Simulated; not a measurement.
# CrTe3: a trial structure relaxed, part 2 of 3

Where does this trial cell of CrTe3 go when cell and atoms are let free?

DFT PBE, scalar-relativistic, plane waves, PAW. The steps go on from the part before.

## (4) Final relaxation

The end of the coarse run is made exact in the group found at a tolerance of 0.06 Å and reduced to its primitive cell.

input.yaml

```yaml
crystal:
  lattice:
    - [3.3452474725, 0.0, 0.0]
    - [0.0, 3.3452474725, 0.0]
    - [0.0, 0.0, 9.3409955189]
  atoms:
    - { symbol: Cr, position: [0.0, 0.0, 0.0], spin: 3.06 }
    - { symbol: Te, position: [0.0, 0.0, 0.5] }
    - { symbol: Te, position: [0.5, 0.5, 0.1719036039], spin: -0.16 }
    - { symbol: Te, position: [0.5, 0.5, 0.8280963961], spin: -0.16 }
basis:
  ecutwfc: 420
kpoints:
  mp_grid: { grid: [14, 14, 6] }
hamiltonian:
  xc: pbe
scf:
  occupations: { method: gaussian, width: 0.1 }
output:
  forces: true
  stress: true
  eigenvalues: true
  populations: true
magnetization:
  spin_polarized: true
relax:
  adjacent_minimum: "off"
  f_tol: 0.01
  max_steps: 80
  cell: { stress_tol: 0.05 }
```

Launch:

```console
> dft run input.yaml --threads 1 --pin off --max-ram 2560MiB --backend cpu --events-out ev --progress --plain --runs-dir out
```

Standard output:

```text
Warning: RAYON_NUM_THREADS=1 ignored (pool sized by the plan → 1); use --threads N
Engine: dft, aarch64-unknown-linux-gnu
Pseudopotentials: kind: paw
Pseudopotential: Cr, paw, valence charge 14, recommended cutoff 420 eV (normal), Cr.paw
Pseudopotential: Te, paw, valence charge 16, recommended cutoff 420 eV (normal), Te.paw
Functional definition: PBE
  parameter kappa = 0.804
  parameter beta = 0.06672455060314922
  exchange = pbe_x(kappa = kappa, mu = beta*pi^2/3)
  correlation = pbe_c(beta = beta)
Crystal: 4 atoms, lattice volume = 104.532 Å³
Basis set: ecut = 420 eV, 2047 PW (Γ), exchange–correlation on 48×48×128 points (8 copies of the dense FFT grid, shifted against one another)
Bands: 40, of which v1, the nominal top of the filled ones, is band 31 counted from 1 (30 counted from 0)
Symmetry: 16 space group operations
Space group: P4/mmm (ITA 123), of the structure as read, at distance tolerance 4.7e-5 Å
Magnetic group: BNS 123.339 (UNI 999), of the structure as read, at distance tolerance 4.7e-5 Å
k-points: 144 of 1176
Non-local potential: Cr, projectors of the file, l = 0: 3, l = 1: 2, l = 2: 3, l = 3: 1
Non-local potential: Te, projectors of the file, l = 0: 2, l = 1: 2, l = 2: 2, l = 3: 2
PAW form: soft (Blöchl's): semilocal exchange-correlation on the pseudo side does not see the compensation charge
PAW one-centre angular grid: Cr, 590 points (default); XC on 64 Gauss nodes
PAW one-centre angular grid: Te, 590 points (default); XC on 64 Gauss nodes
Initial density: superposition of atomic densities (chi_scale 0.1, normalization cell)
Starting moments: Σ|m| = 3.38 μB on 3 of 4 sites
Initial wavefunctions: pseudopotential atomic-orbital guess
Functional: x = pbe(κ = 0.804, μ = 0.2195149727645171), c = pbe(β = 0.06672455060314922)
SCF iter   1: F=—  HF=-24317.435587 eV  |F-HF|=—  |Δ(HF+E_count)|=         —  Δρ=3.05e-2 (↑3.05e-2 ↓2.27e-2)  dr2=2.99e0  dr2_m=6.95e-2  M=2.506 μB ∫|m|=3.099 μB  β_m=0.30  ethr=3.10e-3  ⟨swp⟩=7.4  Hψ=47409  notcnv=0
Mixer restart at iter 1: flushing history
preconditioner: auto → Kerker (q_TF=auto, 2.501 Å⁻¹)  [metal: Δε(μ)=0.002 eV  Ē_g=8.348 eV  σ=0.100 eV  W_gap=0.01  n_scr=26 (ndim 8)  ℏωp=17.8 eV  f_vac=0.000  D(μ)=2.73/eV (n_scr^D=18)]
spin=Collinear: Kerker preconditioning applied to the charge; magnetization (m = ρ↑ − ρ↓) channel mixes plain (no charge-response kernel on spin).
SCF iter   2: F=—  HF=-24317.052772 eV  |F-HF|=—  |Δ(HF+E_count)|=   3.83e-1  Δρ=1.39e-2 (↑1.27e-2 ↓1.39e-2)  dr2=6.80e-1  dr2_m=3.69e-2  M=2.531 μB ∫|m|=3.174 μB  β_m=0.41  ethr=3.10e-3  ⟨swp⟩=2.5  Hψ=16782  notcnv=0  defer=879
SCF iter   3: F=—  HF=-24316.916039 eV  |F-HF|=—  |Δ(HF+E_count)|=   1.37e-1  Δρ=7.07e-3 (↑7.07e-3 ↓6.25e-3)  dr2=1.31e-1  dr2_m=1.92e-2  M=2.523 μB ∫|m|=3.239 μB  β_m=0.71  ethr=1.10e-3  ⟨swp⟩=2.4  Hψ=15207  notcnv=0  defer=885
SCF iter   4: F=—  HF=-24316.915115 eV  |F-HF|=—  |Δ(HF+E_count)|=         —  Δρ=4.46e-3 (↑4.46e-3 ↓1.74e-3)  dr2=4.15e-2  dr2_m=7.61e-3  M=2.531 μB ∫|m|=3.369 μB  β_m=0.71  ethr=2.12e-4  ⟨swp⟩=2.1  Hψ=19756  notcnv=0  defer=877
SCF iter   5: F=—  HF=-24316.913081 eV  |F-HF|=—  |Δ(HF+E_count)|=   2.03e-3  Δρ=1.98e-3 (↑1.98e-3 ↓7.18e-4)  dr2=1.23e-2  dr2_m=1.38e-3  M=2.531 μB ∫|m|=3.387 μB  β_m=0.85  ethr=6.69e-5  ⟨swp⟩=1.5  Hψ=12133  notcnv=0  defer=877
SCF iter   6: F=—  HF=-24316.911134 eV  |F-HF|=—  |Δ(HF+E_count)|=   1.95e-3  Δρ=1.00e-3 (↑1.00e-3 ↓5.16e-4)  dr2=2.85e-3  dr2_m=6.48e-5  M=2.529 μB ∫|m|=3.397 μB  β_m=0.93  ethr=1.98e-5  ⟨swp⟩=2.0  Hψ=13376  notcnv=0  defer=876
SCF iter   7: F=—  HF=-24316.911898 eV  |F-HF|=—  |Δ(HF+E_count)|=   7.64e-4  Δρ=2.83e-4 (↑2.83e-4 ↓2.63e-4)  dr2=4.48e-4  dr2_m=6.46e-7  M=2.530 μB ∫|m|=3.401 μB  β_m=0.96  ethr=4.59e-6  ⟨swp⟩=1.9  Hψ=13208  notcnv=0  defer=870
SCF iter   8: F=—  HF=-24316.911911 eV  |F-HF|=—  |Δ(HF+E_count)|=   1.29e-5  Δρ=3.84e-5 (↑3.84e-5 ↓3.45e-5)  dr2=1.22e-5  dr2_m=6.39e-8  M=2.532 μB ∫|m|=3.405 μB  β_m=0.94  ethr=7.23e-7  ⟨swp⟩=2.0  Hψ=13628  notcnv=0  defer=869
SCF iter   9: F=—  HF=-24316.911910 eV  |F-HF|=—  |Δ(HF+E_count)|=   4.76e-7  Δρ=2.43e-5 (↑1.33e-5 ↓2.43e-5)  dr2=2.49e-6  dr2_m=6.07e-8  M=2.532 μB ∫|m|=3.405 μB  β_m=0.96  ethr=1.96e-8  ⟨swp⟩=2.0  Hψ=16488  notcnv=0  defer=869
SCF iter  10: F=—  HF=-24316.911911 eV  |F-HF|=—  |Δ(HF+E_count)|=   4.53e-7  Δρ=1.84e-5 (↑1.84e-5 ↓1.31e-5)  dr2=1.86e-6  dr2_m=8.37e-9  M=2.532 μB ∫|m|=3.405 μB  β_m=0.98  ethr=4.02e-9  ⟨swp⟩=1.0  Hψ=11526  notcnv=0  defer=869
SCF iter  11: F=—  HF=-24316.911911 eV  |F-HF|=—  |Δ(HF+E_count)|=   7.18e-8  Δρ=4.56e-6 (↑4.56e-6 ↓3.68e-6)  dr2=2.07e-7  dr2_m=3.62e-10  M=2.532 μB ∫|m|=3.405 μB  β_m=0.99  ethr=2.99e-9  ⟨swp⟩=1.8  Hψ=12539  notcnv=0  defer=869
SCF iter  12: F=—  HF=-24316.911911 eV  |F-HF|=—  |Δ(HF+E_count)|=   5.12e-9  Δρ=2.82e-6 (↑2.82e-6 ↓1.75e-6)  dr2=5.63e-8  dr2_m=3.53e-10  M=2.532 μB ∫|m|=3.405 μB  β_m=0.99  ethr=3.33e-10  ⟨swp⟩=1.0  Hψ=11528  notcnv=0  defer=869
SCF iter  13: F=-24316.911911 eV  HF=-24316.911911 eV  |F-HF|=1.86e-10  |Δ(HF+E_count)|=  1.71e-10  Δρ=2.85e-7 (↑1.41e-7 ↓2.85e-7)  dr2=2.46e-10  dr2_m=1.29e-11  M=2.532 μB ∫|m|=3.405 μB  ethr=9.07e-11  ⟨swp⟩=9.2  Hψ=41762  notcnv=0
SCF 1 converged in 13 iterations: F = -24316.911911 eV  dr2 = 2.46e-10
relax step   1: F+E_penalty+E_count = -24316.91191055 eV  Δ(F+E_penalty+E_count) = +0.000e0 eV  max|allowed force component| = 4.758e-3 eV/Å  Δτ_max = 0.0000 Å  P = -0.073 GPa  Ω = 104.532 Å³  (13 SCF iters, dr2 threshold 1.00e-7 eV, accepted)
[... from here on, the SCF cycles and remarks between the steps are left out ...]
relax step   2: F+E_penalty+E_count = -24316.91445998 eV  Δ(F+E_penalty+E_count) = -2.549e-3 eV  max|allowed force component| = 2.487e-2 eV/Å  Δτ_max = 0.0010 Å  P = +0.137 GPa  Ω = 104.268 Å³  energy of the carried Pulay correction = +5.836e-5 eV  (10 SCF iters, dr2 threshold 3.39e-7 eV, accepted)
relax step   3: F+E_penalty+E_count = -24316.93927463 eV  Δ(F+E_penalty+E_count) = -2.481e-2 eV  max|allowed force component| = 9.171e-2 eV/Å  Δτ_max = 0.0481 Å  P = +0.678 GPa  Ω = 105.779 Å³  energy of the carried Pulay correction = -2.152e-4 eV  (9 SCF iters, dr2 threshold 4.00e-7 eV, accepted)
relax step   4: F+E_penalty+E_count = -24316.96474833 eV  Δ(F+E_penalty+E_count) = -2.547e-2 eV  max|allowed force component| = 4.782e-2 eV/Å  Δτ_max = 0.0188 Å  P = +0.303 GPa  Ω = 108.304 Å³  energy of the carried Pulay correction = -6.848e-4 eV  (9 SCF iters, dr2 threshold 4.00e-7 eV, accepted)
relax step   5: F+E_penalty+E_count = -24316.96714124 eV  Δ(F+E_penalty+E_count) = -2.393e-3 eV  max|allowed force component| = 1.423e-2 eV/Å  Δτ_max = 0.0237 Å  P = +0.113 GPa  Ω = 109.818 Å³  energy of the carried Pulay correction = -9.706e-4 eV  (9 SCF iters, dr2 threshold 2.65e-7 eV, accepted)
relax step   6: F+E_penalty+E_count = -24316.96695261 eV  Δ(F+E_penalty+E_count) = +1.886e-4 eV  max|allowed force component| = 5.798e-3 eV/Å  Δτ_max = 0.0029 Å  P = -0.180 GPa  Ω = 110.461 Å³  energy of the carried Pulay correction = -1.097e-3 eV  (10 SCF iters, dr2 threshold 8.49e-8 eV, rejected (line search))
relax step   7: F+E_penalty+E_count = -24316.96735661 eV  Δ(F+E_penalty+E_count) = -2.154e-4 eV  max|allowed force component| = 3.101e-4 eV/Å  Δτ_max = 0.0033 Å  P = +0.003 GPa  Ω = 110.130 Å³  energy of the carried Pulay correction = -1.032e-3 eV  (12 SCF iters, accepted)
relax step   8: F+E_penalty+E_count = -24316.97341328 eV  Δ(F+E_penalty+E_count) = -6.057e-3 eV  max|allowed force component| = 4.039e-4 eV/Å  Δτ_max = 0.0000 Å  P = +0.114 GPa  Ω = 110.130 Å³  stress off target by 2.89e-1 GPa  SCF on the basis re-selected at this cell (its energy is not comparable with the rows above)  (15 SCF iters)
relax step   9: F+E_penalty+E_count = -24316.97448906 eV  Δ(F+E_penalty+E_count) = -1.076e-3 eV  max|allowed force component| = 3.548e-3 eV/Å  Δτ_max = 0.0095 Å  P = +0.048 GPa  Ω = 110.885 Å³  energy of the carried Pulay correction = -1.375e-4 eV  (8 SCF iters, dr2 threshold 2.08e-7 eV, accepted)
relax step  10: F+E_penalty+E_count = -24316.97483581 eV  Δ(F+E_penalty+E_count) = -3.467e-4 eV  max|allowed force component| = 3.019e-3 eV/Å  Δτ_max = 0.0090 Å  P = +0.010 GPa  Ω = 111.544 Å³  energy of the carried Pulay correction = -2.647e-4 eV  (8 SCF iters, dr2 threshold 4.65e-8 eV, accepted)
relax step  11: F+E_penalty+E_count = -24316.97482901 eV  Δ(F+E_penalty+E_count) = +6.799e-6 eV  max|allowed force component| = 7.027e-4 eV/Å  Δτ_max = 0.0041 Å  P = +0.005 GPa  Ω = 111.802 Å³  energy of the carried Pulay correction = -3.165e-4 eV  (11 SCF iters, accepted)
relax step  12: F+E_penalty+E_count = -24316.97514812 eV  Δ(F+E_penalty+E_count) = -3.191e-4 eV  max|allowed force component| = 5.638e-4 eV/Å  Δτ_max = 0.0000 Å  P = +0.002 GPa  Ω = 111.802 Å³  stress off target by 5.98e-3 GPa  SCF on the basis re-selected at this cell (its energy is not comparable with the rows above)  (8 SCF iters)
basis re-selected at this cell: Δ(F+E_penalty+E_count) = -3.191e-4 eV, ΔP = -0.003 GPa vs the last step (what re-selecting the basis moved, of the pressure what is left beyond the Pulay correction that the steps carried, after the strain that the cell walked since its last selection, with what the two solves' SCF thresholds leave and, on support functions, any second-order correction that the steps lacked; it is no measure of the basis error at this ecutwfc). This SCF's stress stands 5.98e-3 GPa from its target on what of the cell is left free (relax.cell.stress_tol is 5.00e-2 GPa) and its largest allowed force component is 5.64e-4 eV/Å (relax.f_tol is 1.00e-2 eV/Å): within both
SCF converged after 8 iterations
Magnetization: 2.3369 μB (32.1684 up, 29.8316 down)
Absolute magnetization: 3.3502 μB (∫|ρ↑−ρ↓|, with the PAW one-centre terms)
Spin contamination: 0.3005 ħ² per cell (⟨S²⟩ above its minimum at these occupations)
Per-site moments (μB) at R_I (Å): [(2.657052851369153, 1.1765417156023925), (-0.03752273591182702, 1.3371175659384757), (-0.16041129499585732, 1.176541715602393), (-0.16041129499585716, 1.1765417156023925)]
Free energy (F): -24316.975148 eV
Harris-Foulkes:  -24316.975148 eV  (|F-HF|=2.18e-11)
Internal energy: -24316.963246 eV  (E = F + TS)
E sigma→0 (E₀):  -24316.969197 eV
Entropy (-TS):   -0.011902 eV (-2.976 meV/atom)
Fermi energy:    10.046758 eV
--- Per-component energies (eV) ---
  E_band       = -1005.323811
  E_kinetic    = 884.457743
  E_local      = -7128.474228  (includes V_loc(G=0)·N_el)
  E_nonlocal   = -847.852897
  E_hartree    = 3979.439744
  E_xc         = -511.151187
  E_vxc        = -488.578325  (∫ρ·V_xc dr)
  E_paw        = -15185.139185  (= ΣΔE_a)
  E_vpaw       = -1383.755638  (= ΣTr[D̂ρ^β])
  E_aug_tail   = -0.000247  (compensation charges beyond the density's cutoff)
  E_ewald      = -5508.242988
  E_smearing   = -0.011902  (= −TS)
  E_closure    = -0.000000  (closes the sum)
  Σ components = -24316.975148   (vs F -24316.975148, Δ=0.00e0)
--- Forces (eV/Å), atoms counted from 1 ---
  atom   1  Cr    -0.00000000     0.00000000     0.00000000
  atom   2  Te     0.00000000     0.00000000     0.00000000
  atom   3  Te     0.00000000     0.00000000     0.00056375
  atom   4  Te     0.00000000     0.00000000    -0.00056375
  max |Σ_I F_I| component: 1.48e-31 eV/Å
--- Stress (GPa, compression-positive) ---
       -0.000178       0.000000       0.000000
        0.000000      -0.000178       0.000000
        0.000000       0.000000       0.005984
  P = ⅓ Tr σ = 0.0019 GPa (0.019 kbar)
--- Band table (eV; the first three rows and the last of 288) ---
  k-point 0 ↑: bands = ["-62.6541", "-34.0984", "-33.9868", "-33.9868", "-27.3228", "-27.3222", "-27.2713", "-27.2709", "-27.2310", "-27.2219", "-27.2219", "-27.2189", "-27.2189", "-27.2148", "-26.8075", "-26.7606", "-26.5895", "-26.5895", "-26.5519", "-3.7180", "-2.6513", "-1.8744", "4.2308", "6.4855", "7.3142", "8.2561", "8.2561", "8.5288", "9.3179", "9.4004", "10.5925", "10.5925", "12.3562", "12.3562", "12.7271", "12.7271", "14.5977", "16.3643", "16.5226", "16.7141"]
[... 3 lines left out ...]
--- Relaxed structure (10 steps of the walk, 9 accepted, 2 SCFs on fresh bases) ---
  F+E_penalty+E_count = -24316.97514812 eV   max|allowed force component| = 5.638e-4 eV/Å   (the final SCF, on the basis selected at the relaxed cell)
  cell:  # Å, volume = 111.8022 Å³
    - [3.24149712954782, -2.949066917138664e-34, 0.0]
    - [-2.949066917138664e-34, 3.24149712954782, 0.0]
    - [0.0, 0.0, 10.640426743391268]
  atoms:
    - { symbol: Cr, position: [1.658571863962808e-36, -3.8512600908966896e-36, -9.285538529950441e-20] }
    - { symbol: Te, position: [-1.993097375507849e-35, 5.144383917037184e-36, 0.5] }
    - { symbol: Te, position: [0.5, 0.5, 0.15953346861580625] }
    - { symbol: Te, position: [0.5, 0.5, 0.8404665313841938] }
--- Löwdin populations: 4 sites ---
  site symbol       q [e]    m [muB]
     0     Cr     13.7138     2.8804
     1     Te     16.0933    -0.0535
     2     Te     15.9571    -0.2516
     3     Te     15.9571    -0.2516
  spilling = 0.004498 (of n_electrons = 62.000000)
```

Wall time 14 min (1 thread of Arm Neoverse V2, shared host); peak memory 1.1 GiB.

Step by step:

```
step  energy from step 1 (eV/cell)  largest force component (eV/Å)  pressure (GPa)  volume (Å³)
   1                        0.0000                          0.0048           -0.07       104.53
   2                       -0.0025                          0.0249            0.14       104.27
   3                       -0.0274                          0.0917            0.68       105.78
   4                       -0.0528                          0.0478            0.30       108.30
   5                       -0.0552                          0.0142            0.11       109.82
   6                       -0.0550                          0.0058           -0.18       110.46
   7                       -0.0554                          0.0003            0.00       110.13
   8                       -0.0615                          0.0004            0.11       110.13
   9                       -0.0626                          0.0035            0.05       110.88
  10                       -0.0629                          0.0030            0.01       111.54
  11                       -0.0629                          0.0007            0.01       111.80
  12                       -0.0632                          0.0006            0.00       111.80
```

Step 1 is the start. Steps 8, 12 each repeat the geometry before them on a plane-wave basis chosen anew, so the energy can jump there without any move. Step 6 was tried and not accepted.

|  | before | after | change |
| --- | --- | --- | --- |
| a (Å) | 3.345 | 3.241 | -3.1 % |
| b (Å) | 3.345 | 3.241 | -3.1 % |
| c (Å) | 9.341 | 10.640 | +13.9 % |
| volume (Å³/atom) | 26.13 | 27.95 | +7.0 % |
| shortest distance (Å) | 2.859 | 2.852 | -0.2 % |
| space group (0.01 Å) | P4/mmm | P4/mmm | same |

The run keeps the 16 symmetry operations of the start, so it could not have lowered the symmetry.

Per atom:

```csv
atom,moment in the atom's sphere (μB),Löwdin electrons
Cr1,2.66,13.71
Te2,-0.04,16.09
Te3,-0.16,15.96
Te4,-0.16,15.96
```

The Löwdin counts miss 0.28 of the 62 electrons, which the atomic orbitals do not span, so they are no charges.

(Part 2 of 3 ends here.)
